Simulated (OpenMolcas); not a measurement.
**Rh³⁺ among point charges: CASSCF and CASPT2 levels and susceptibility**

How does a field of 4 point charges split the states of Rh³⁺, and what χT follows?

Program: OpenMolcas 26.06. Level of theory: state-averaged CASSCF and CASPT2, spin-orbit coupling by RASSI with atomic mean-field integrals. These are calculated values, not measurements, unless marked.

## Step 1: The system

- Species: Rh³⁺ (rhodium, Z = 45, 42 electrons)
- Basis: ANO-RCC-VDZP [6s5p3d1f], 43 functions
- Scalar Hamiltonian: DKH2, point nucleus
- Inactive shells: 1s 2s 2p 3s 3p 3d 4s 4p
- Active space: 6 electrons in 5 orbitals (4d)
- Some configurations of this space: 4d6
- Orbitals: optimised for each spin and parity, averaged over all roots

Outer shells as boxes (Hund's rule):

4d6
```
4d [↑↓][↑ ][↑ ][↑ ][↑ ]
```

The ion sits among 4 point charges of -2.5 e arranged as a tetrahedron (Td), 2.26 Å from the ion.

Each step is its own input file, run in one work folder so that later steps find the files of earlier ones. Labels, J, g values, rates, χT and fits are worked out afterwards by a script from the matrices that RASSI stores.

## Step 2: Basis and integrals

a.inp

```
&GATEWAY
Coord
1

Rh 0.0 0.0 0.0
Basis=ANO-RCC-VDZP
Group=NoSym
NoMove
AngMom=0.0 0.0 0.0
AMFI
XField
4 Angstrom 0
1.304812 1.304812 1.304812 -2.500000
1.304812 -1.304812 -1.304812 -2.500000
-1.304812 1.304812 -1.304812 -2.500000
-1.304812 -1.304812 1.304812 -2.500000
&SEWARD
```

Launch:

```console
> OMP_NUM_THREADS=1 MOLCAS_MEM=1689 MOLCAS_PROJECT=a pymolcas a.inp > a.log
```

The log of the run:

```text
Basis set label: RH.ANO-RCC...6S5P3D1F.

      Electronic valence basis set:
      ------------------
      Associated Effective Charge  45.000000 au
      Associated Actual Charge     45.000000 au
      Nuclear Model: Point charge

      Shell  nPrim  nBasis  Cartesian Spherical Contaminant
         s      21       6        X
         p      18       5        X
         d      13       3                 X
         f       6       1                 X
                  Relativistic Douglas-Kroll-Hess integrals:
                    - DKH order of Hamiltonian: 2
                    - DKH order of Properties : 0
                  Atomic mean-field integrals
```

## Step 3: Reference wave functions, quintets, 5 roots

a.inp

```
&RASSCF
FileOrb=start.orb
Symmetry=1
Spin=5
nActEl=6 0 0
Inactive=18
Ras2=5
CIRoot=5 5 1
SDav=5
CIMx=300
Iter=120 100
PrWF=0.3
OrbListing=Nothing
MaxOrb=0
>>> COPY $Project.JobIph JOB001
```

start.orb holds the contracted functions of the basis, ordered by shell, or the orbitals of the step before.

The log of the run, cut to the lines that bear on the results:

```text
[...]
      Number of active orbitals                  5
[...]
      Spin quantum number                      2.0
[...]
      Active orbitals                            5
[...]
      Number of CSFs                             5
      Number of root(s) required                 5
[...]
      Convergence after  8 iterations
[...]
      Natural orbitals and occupation numbers for root  1
      sym 1:   1.000000   1.000000   1.000000   1.000000   2.000000
      Natural orbitals and occupation numbers for root  2
      sym 1:   1.000000   1.000000   2.000000   1.000000   1.000000
      Natural orbitals and occupation numbers for root  3
      sym 1:   1.000000   2.000000   1.000000   1.000000   1.000000
::    RASSCF root number  1 Total energy:  -4785.56782418
::    RASSCF root number  2 Total energy:  -4785.56782418
::    RASSCF root number  3 Total energy:  -4785.55701918
::    RASSCF root number  4 Total energy:  -4785.55701918
::    RASSCF root number  5 Total energy:  -4785.55701918
```

## Step 4: Reference wave functions, triplets, 45 roots

a.inp

```
&RASSCF
FileOrb=start.orb
Symmetry=1
Spin=3
nActEl=6 0 0
Inactive=18
Ras2=5
CIRoot=45 45 1
SDav=45
CIMx=300
Iter=120 100
PrWF=0.3
OrbListing=Nothing
MaxOrb=0
>>> COPY $Project.JobIph JOB002
```

The log of the run, cut to the lines that bear on the results:

```text
[...]
      Number of active orbitals                  5
[...]
      Spin quantum number                      1.0
[...]
      Active orbitals                            5
[...]
      Number of CSFs                            45
      Number of root(s) required                45
[...]
      Convergence after  7 iterations
[...]
      Natural orbitals and occupation numbers for root  1
      sym 1:   1.012044   0.995117   1.719371   0.437369   1.836100
      Natural orbitals and occupation numbers for root  2
      sym 1:   1.009288   0.432725   1.810862   0.997378   1.749746
      Natural orbitals and occupation numbers for root  3
      sym 1:   0.432747   1.008469   1.810619   0.998158   1.750006
::    RASSCF root number  1 Total energy:  -4785.48456235
::    RASSCF root number  2 Total energy:  -4785.48456235
::    RASSCF root number  3 Total energy:  -4785.48456235
[...]
::    RASSCF root number 27 Total energy:  -4785.45283144
::    RASSCF root number 28 Total energy:  -4785.44786024
::    RASSCF root number 29 Total energy:  -4785.44786024
::    RASSCF root number 30 Total energy:  -4785.44786024
```

## Step 5: Reference wave functions, singlets, 50 roots

a.inp

```
&RASSCF
FileOrb=start.orb
Symmetry=1
Spin=1
nActEl=6 0 0
Inactive=18
Ras2=5
CIRoot=50 50 1
SDav=50
CIMx=300
Iter=120 100
PrWF=0.3
OrbListing=Nothing
MaxOrb=0
>>> COPY $Project.JobIph JOB003
```

The log of the run, cut to the lines that bear on the results:

```text
[...]
      Number of active orbitals                  5
[...]
      Spin quantum number                      0.0
[...]
      Active orbitals                            5
[...]
      Number of CSFs                            50
      Number of root(s) required                50
[...]
      Convergence after  7 iterations
[...]
      Natural orbitals and occupation numbers for root  1
      sym 1:   0.804626   1.135052   1.740071   0.657490   1.662761
      Natural orbitals and occupation numbers for root  2
      sym 1:   1.740071   0.596393   1.662761   1.073955   0.926820
      Natural orbitals and occupation numbers for root  3
      sym 1:   1.919583   0.492512   1.579879   0.937977   1.070049
::    RASSCF root number  1 Total energy:  -4785.44144256
::    RASSCF root number  2 Total energy:  -4785.44144256
::    RASSCF root number  3 Total energy:  -4785.44096625
[...]
::    RASSCF root number 27 Total energy:  -4785.38868406
::    RASSCF root number 28 Total energy:  -4785.38868406
::    RASSCF root number 29 Total energy:  -4785.36950463
::    RASSCF root number 30 Total energy:  -4785.36950463
```

## Step 6: RASSI: spin-orbit coupling between the states

a.inp

```
&RASSI
NrOfJobIphs=3 5 45 50
1 2 3 4 5
1 2 3 4 5 6 7 8 9 10 11 12 13 14 15 16 17 18 19 20 21 22 23 24 25 26 27
28 29 30 31 32 33 34 35 36 37 38 39 40 41 42 43 44 45
1 2 3 4 5 6 7 8 9 10 11 12 13 14 15 16 17 18 19 20 21 22 23 24 25 26 27
28 29 30 31 32 33 34 35 36 37 38 39 40 41 42 43 44 45 46 47 48 49 50
IphNames
JOB001
JOB002
JOB003
EJob
SpinOrbit
DIPRint=1.0
SOCoupling=1000.0
Subsets=2
Property=9
'ANGMOM' 1 'ANGMOM' 2 'ANGMOM' 3 'MLTPL  1' 1 'MLTPL  1' 2 'MLTPL  1' 3
'AMFI' 1 'AMFI' 2 'AMFI' 3
SOProperty=3
'ANGMOM' 1 'ANGMOM' 2 'ANGMOM' 3
```

The log of the run, cut to the lines that bear on the results:

```text
SPIN-FREE ENERGIES:
  (Shifted by EMIN (a.u.) =      -4785.5678241817)
 SF State       Relative EMIN(au)   Rel lowest level(eV)    D:o, cm**(-1)      L_eff
     1             0.0000000000        0.0000000000              0.0000         2.0
     2             0.0000000000        0.0000000000              0.0000         2.0
     3             0.0108050059        0.2940191878           2371.4247         2.0
     4             0.0108050059        0.2940191878           2371.4247         2.0
     5             0.0108050059        0.2940191878           2371.4247         2.0
     6             0.0832618365        2.2656699921          18273.8609         4.7
     7             0.0832618365        2.2656699921          18273.8609         4.7
     8             0.0832618365        2.2656699921          18273.8609         4.7
     9             0.0878281666        2.3899261641          19276.0545         5.0
    10             0.0878281666        2.3899261641          19276.0545         5.0
[...]
Eigenvalues of complex Hamiltonian:
   -----------------------------------
  (Shifted by EMIN (a.u.) =      -4785.5678241817)
 SO State       Relative EMIN(au)   Rel lowest level(eV)    D:o, cm**(-1)     J-value
     1            -0.0054147804        0.0000000000              0.0000         3.1
     2            -0.0048998558        0.0140118113            113.0129         1.6
     3            -0.0048998558        0.0140118113            113.0129         3.5
     4            -0.0048998558        0.0140118113            113.0129         3.5
     5            -0.0044299732        0.0267979687            216.1402         3.1
     6            -0.0044299732        0.0267979687            216.1402         2.9
     7            -0.0031696094        0.0610942133            492.7581         3.0
     8            -0.0031696094        0.0610942133            492.7581         2.7
     9            -0.0031696094        0.0610942133            492.7581         2.9
    10            -0.0008574974        0.1240099859           1000.2080         2.4
    11             0.0057480279        0.3037554880           2449.9532         2.7
[...]
```

Time for these steps: 26 s (1 thread of Arm Neoverse V1, shared host).

Spin-free states, with their symmetry labels:

| state | degeneracy | E (cm-1) | free-ion L (%) |
| --- | --- | --- | --- |
| 5E | 2 | 0 | D (100) |
| 5T2 | 3 | 2371 | D (100) |
| 3T1 | 3 | 18274 | H (82) |
| 3E | 2 | 19276 | H (98) |
| 3T2 | 3 | 20384 | H (84) |
| 3T1 | 3 | 20597 | H (62) |
| 3T1 | 3 | 22197 | H (43) |
| 3A2 | 1 | 22319 | F (100) |
| 3T2 | 3 | 23193 | F (78) |
| 3A1 | 1 | 23739 | G (100) |
| 3E | 2 | 24715 | G (96) |
| 3T1 | 3 | 24729 | G (53) |
| 3T1 | 3 | 25238 | P (36) |
| 3T2 | 3 | 26329 | G (93) |
| 1E | 2 | 27738 | I (93) |
| 1T2 | 3 | 27842 | I (80) |
| 1A2 | 1 | 28816 | I (100) |
| 1T2 | 3 | 29492 | G (53) |
| 1A1 | 1 | 29680 | I (62) |
| 1T1 | 3 | 29851 | I (68) |
| 1T2 | 3 | 30964 | I (73) |
| 3E | 2 | 31021 | D (98) |
| 1E | 2 | 31914 | G (94) |
| 3T2 | 3 | 31918 | D (99) |

With spin-orbit coupling:

```tsv
E (cm-1)	Degeneracy	Label	2S+1
0.0	1	A1	5
113.0	3	T1	5
216.1	2	E	5
492.8	3	T2	5
1000	1	A2	5
2450	3	T2	5
3165	3	T1	5
3451	2	E	5
4073	3	T2	5
4371	3	T1	5
4599	1	A1	5
18484	3	T2	3
18629	1	A1	3
18782	3	T1	3
18849	2	E	3
19707	3	T2	3
19917	3	T1	3
20197	3	T2	3
20271	2	E	3
20532	2	E	3
20580	1	A2	3
20850	3	T2	3
21343	3	T1	3
21409	3	T1	3
```

The table of states holds 24 of 43 computed; the rest, higher up, is left out.

Powder χT (cm³ K/mol): 0.13 at 2 K, 0.32 at 5 K, 0.64 at 10 K, 1.27 at 20 K, 2.91 at 50 K, 4.05 at 100 K, 4.41 at 150 K, 4.57 at 200 K, 4.66 at 250 K, 4.72 at 300 K.

Orbitals of the lowest block (energies include the constant potential of the surroundings):

| shell | space | energy (hartree) | mean occupation | ⟨r²⟩ (bohr²) |
| --- | --- | --- | --- | --- |
| 1s | inactive | -856.4319 | 2.000 | 0.00140 |
| 2s | inactive | -126.3287 | 2.000 | 0.0236 |
| 2p | inactive | -112.9363 | 6.000 | 0.0187 |
| 3s | inactive | -23.0549 | 2.000 | 0.173 |
| 3p | inactive | -18.5243 | 6.000 | 0.175 |
| 3d | inactive | -11.2596 | 10.000 | 0.163 |
| 4s | inactive | -2.7075 | 2.000 | 1.09 |
| 4p | inactive | -1.3136 | 6.000 | 1.31 |
| 4d | RAS2 |  | 6.000 | 2.29 |

[end of part 1 of 2]
